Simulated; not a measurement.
Molecular dynamics of Li$_{4}$Mn$_{3}$O$_{7}$

The input (input.yaml):

```yaml
accuracy: low
crystal:
  lattice:
    - [5.1418, 0.0, 0.0]
    - [-0.651096, 5.323194, 0.0]
    - [-1.929531, -2.311391, 9.739558]
  atoms:
    - { symbol: Li, position: [0.290486, 0.648072, 0.78754] }
    - { symbol: Li, position: [0.41752, 0.216831, 0.932048] }
    - { symbol: Li, position: [0.139397, 0.071453, 0.643341] }
    - { symbol: Li, position: [0.0, 0.5, 0.5] }
    - { symbol: Li, position: [0.860603, 0.928547, 0.356659] }
    - { symbol: Li, position: [0.709514, 0.351928, 0.21246] }
    - { symbol: Li, position: [0.58248, 0.783169, 0.067952] }
    - { symbol: Li, position: [0.0, 0.5, 0.0] }
    - { symbol: Mn, position: [0.858312, 0.930052, 0.858867], spin: 3.5 }
    - { symbol: Mn, position: [0.141688, 0.069948, 0.141133], spin: 3.5 }
    - { symbol: Mn, position: [0.282794, 0.641297, 0.281669], spin: 3.5 }
    - { symbol: Mn, position: [0.427507, 0.214014, 0.428147], spin: 3.5 }
    - { symbol: Mn, position: [0.572493, 0.785986, 0.571853], spin: 3.5 }
    - { symbol: Mn, position: [0.717206, 0.358703, 0.718331], spin: 3.5 }
    - { symbol: O, position: [0.519139, 0.983293, 0.750094] }
    - { symbol: O, position: [0.664734, 0.595955, 0.882053] }
    - { symbol: O, position: [0.371002, 0.408674, 0.604975] }
    - { symbol: O, position: [0.230266, 0.836925, 0.46237] }
    - { symbol: O, position: [0.0841, 0.26715, 0.31627] }
    - { symbol: O, position: [0.965578, 0.746269, 0.179391] }
    - { symbol: O, position: [0.803919, 0.119573, 0.032705] }
    - { symbol: O, position: [0.034422, 0.253731, 0.820609] }
    - { symbol: O, position: [0.196081, 0.880427, 0.967295] }
    - { symbol: O, position: [0.9159, 0.73285, 0.68373] }
    - { symbol: O, position: [0.769734, 0.163075, 0.53763] }
    - { symbol: O, position: [0.628998, 0.591326, 0.395025] }
    - { symbol: O, position: [0.480861, 0.016707, 0.249906] }
    - { symbol: O, position: [0.335266, 0.404045, 0.117947] }
magnetization:
  spin_polarized: true
basis:
  ecutwfc: 420.0
kpoints:
  mp_grid: { grid: [2, 2, 1] }
hamiltonian:
  xc: pbe
scf:
  occupations: { method: fermi_dirac, width: 0.05 }
  lower_state_search: "off"
md:
  timestep: 1
  n_steps: 150
  ensemble: nvt_langevin
  temperature: 1500.0
  initial_velocities: maxwell_boltzmann
  seed: 340188
  friction: 0.005
```

Run as:

```bash
$ dft run input.yaml --threads 2 --pin off --max-ram 5120MiB --backend cpu --events-out ev --progress --plain --runs-dir out
```

It starts from an unrelaxed structure (largest force component 0.64 eV/Å).

Output, in part (step lines):

```
md step     0: t =     0.00 fs  T =  1446.4 K  F+E_penalty+E_count = -32992.24946411 eV  E_kin = 5.235030 eV  (22 SCF iters)
md step     1: t =     1.00 fs  T =  1426.9 K  F+E_penalty+E_count = -32992.23171489 eV  E_kin = 5.164316 eV  (11 SCF iters)
md step     2: t =     2.00 fs  T =  1385.7 K  F+E_penalty+E_count = -32992.16858350 eV  E_kin = 5.015415 eV  (11 SCF iters)
md step     3: t =     3.00 fs  T =  1366.7 K  F+E_penalty+E_count = -32992.05992349 eV  E_kin = 4.946337 eV  (11 SCF iters)
md step     4: t =     4.00 fs  T =  1270.9 K  F+E_penalty+E_count = -32991.90629274 eV  E_kin = 4.599880 eV  (12 SCF iters)
md step     5: t =     5.00 fs  T =  1206.6 K  F+E_penalty+E_count = -32991.71371585 eV  E_kin = 4.366886 eV  (12 SCF iters)
md step     6: t =     6.00 fs  T =  1132.8 K  F+E_penalty+E_count = -32991.48762389 eV  E_kin = 4.099853 eV  (13 SCF iters)
md step     7: t =     7.00 fs  T =  1056.1 K  F+E_penalty+E_count = -32991.23599990 eV  E_kin = 3.822353 eV  (13 SCF iters)
[... lines left out ...]
md step   150: t =   150.00 fs  T =   970.7 K  F+E_penalty+E_count = -32989.05797722 eV  E_kin = 3.513248 eV  (20 SCF iters)
```

The steps, from the saved trajectory:

```
time (fs)  T (K)  potential energy less start (eV)
        0   1446                             0.000
        5   1207                             0.536
       10    798                             1.877
       15    497                             3.227
       20    368                             3.592
       25    616                             2.945
       30   1009                             2.216
       35   1113                             2.207
       40    975                             2.878
       45    827                             3.558
       50    779                             3.798
       55    787                             3.696
       60    889                             3.412
       65    938                             3.255
       70   1028                             3.217
       75   1028                             3.039
       80   1012                             3.005
       85   1014                             3.085
       90    947                             3.175
       95    806                             3.378
      100    695                             3.584
      105    706                             3.439
      110    911                             2.878
      115   1090                             2.417
      120   1105                             2.422
      125    845                             3.029
      130    700                             3.700
      135    670                             3.829
      140    753                             3.616
      145    824                             3.392
      150    971                             3.191
```

All steps were run. The mean temperature of the second half is 42 % below the set value. A run of 0.15 ps of so small a system gives no equilibrium averages. No Hubbard correction was used and the magnetic state wasn't searched. Limits of this set-up: coarse k mesh, low accuracy level.

Mean squared displacements from the first frame to the last, about the centre of mass: Li 0.16 Å², Mn 0.02 Å², O 0.06 Å².

Last frame:

```xyz
28
Lattice="5.1418 0.0000 0.0000 -0.6511 5.3232 0.0000 -1.9295 -2.3114 9.7396" Properties=species:S:1:pos:R:3
Li -0.459 2.083 7.697
Li 0.101 -1.259 9.136
Li -0.643 -1.339 6.281
Li -1.250 1.439 4.791
Li 2.776 4.261 3.224
Li 3.202 2.026 2.026
Li 2.551 4.169 0.507
Li 0.043 2.915 -0.022
Mn 2.075 3.173 8.444
Mn 0.377 0.161 1.430
Mn 0.404 2.935 2.918
Mn 1.045 0.246 4.309
Mn 1.375 2.867 5.701
Mn 1.982 0.388 6.858
O 0.542 3.705 7.469
O 1.593 1.291 8.451
O 0.385 0.969 5.984
O -0.189 3.398 4.650
O -0.449 1.197 3.159
O 3.999 3.824 1.947
O 4.005 0.574 0.492
O -1.739 -0.448 7.981
O -1.173 2.562 9.572
O 2.864 2.311 6.467
O 2.759 -0.526 5.267
O 1.878 2.295 3.924
O 1.817 -0.571 2.545
O 1.093 2.075 1.203
```

Run time: 29 min on 2 threads of Intel(R) Xeon(R) Platinum 8259CL CPU @ 2.50GHz (Skylake/Cascade Lake) (shared host), peak memory 0.94 GiB.
